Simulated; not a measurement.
# Ti3Zn: convergence with smearing width

Input of the first run (smearing width 0.3 eV); the others differ in this setting and in those tied to it:

Contents of input.yaml:

```yaml
crystal:
  lattice:
    - [-1.96332616, 1.96332616, 4.19140106]
    - [1.96332616, -1.96332616, 4.19140106]
    - [1.96332616, 1.96332616, -4.19140106]
  atoms:
    - { symbol: Zn, position: [0.0, 0.0, 0.0] }
    - { symbol: Ti, position: [0.5, 0.5, 0.0] }
    - { symbol: Ti, position: [0.25, 0.75, 0.5] }
    - { symbol: Ti, position: [0.75, 0.25, 0.5] }
hamiltonian:
  xc: pbesol
  pseudopotentials: { kind: paw }
kpoints:
  mp_grid: { grid: [8, 8, 8] }
scf:
  occupations: { method: gaussian, width: 0.3 }
output:
  forces: true
  stress: true
  eigenvalues: true
```

Potentials or basis: built-in PAW.

Run with:

```console
$ dft run input.yaml --threads 2 --pin off --max-ram 5632MiB --backend cpu --events-out ev --progress --plain --runs-dir out
```

The cell comes from a database or a generator and needn't be the stable form of this composition.

Hardware: 2 threads of Arm Neoverse V1, on a shared host.

Problem. The values tried are 0.3 eV, 0.2 eV, 0.15 eV, 0.1 eV, 0.05 eV, 0.025 eV, 0.01 eV, 0.005 eV, loosest first. From which on does the pressure stay within 0.1 GPa of the tightest run that finished?

Solution. From 0.1 eV on.

```tsv
smearing width	energy less the tightest run, at zero smearing (meV/atom)	pressure (GPa)	SCF cycles	CPU time (s)	peak memory (GiB)
0.3 eV	1.62	-3.72	7	7.4	0.4
0.2 eV	0.38	-3.91	7	7.5	0.41
0.15 eV	0.06	-3.98	7	7.3	0.41
0.1 eV	-0.04	-4.03	7	7.3	0.41
0.05 eV	-0.05	-4.07	7	7.3	0.41
0.025 eV	-0.04	-4.09	7	7.2	0.41
0.01 eV	-0.01	-4.11	7	9.4	0.41
0.005 eV	0.00	-4.11	7	7.4	0.41
```

Against the tightest run, the energy stays within 1 meV/atom from 0.2 eV on. Narrower smearing needs a denser k mesh, so at a fixed mesh the narrowest width isn't the most accurate. The tightest run that finished is the yardstick and may itself not be fully converged.

Caveat, for the tightest run too: the PAW data sets come from PBE, with cores solved anew for the run's functional, which leaves a small shift of forces and pressure.
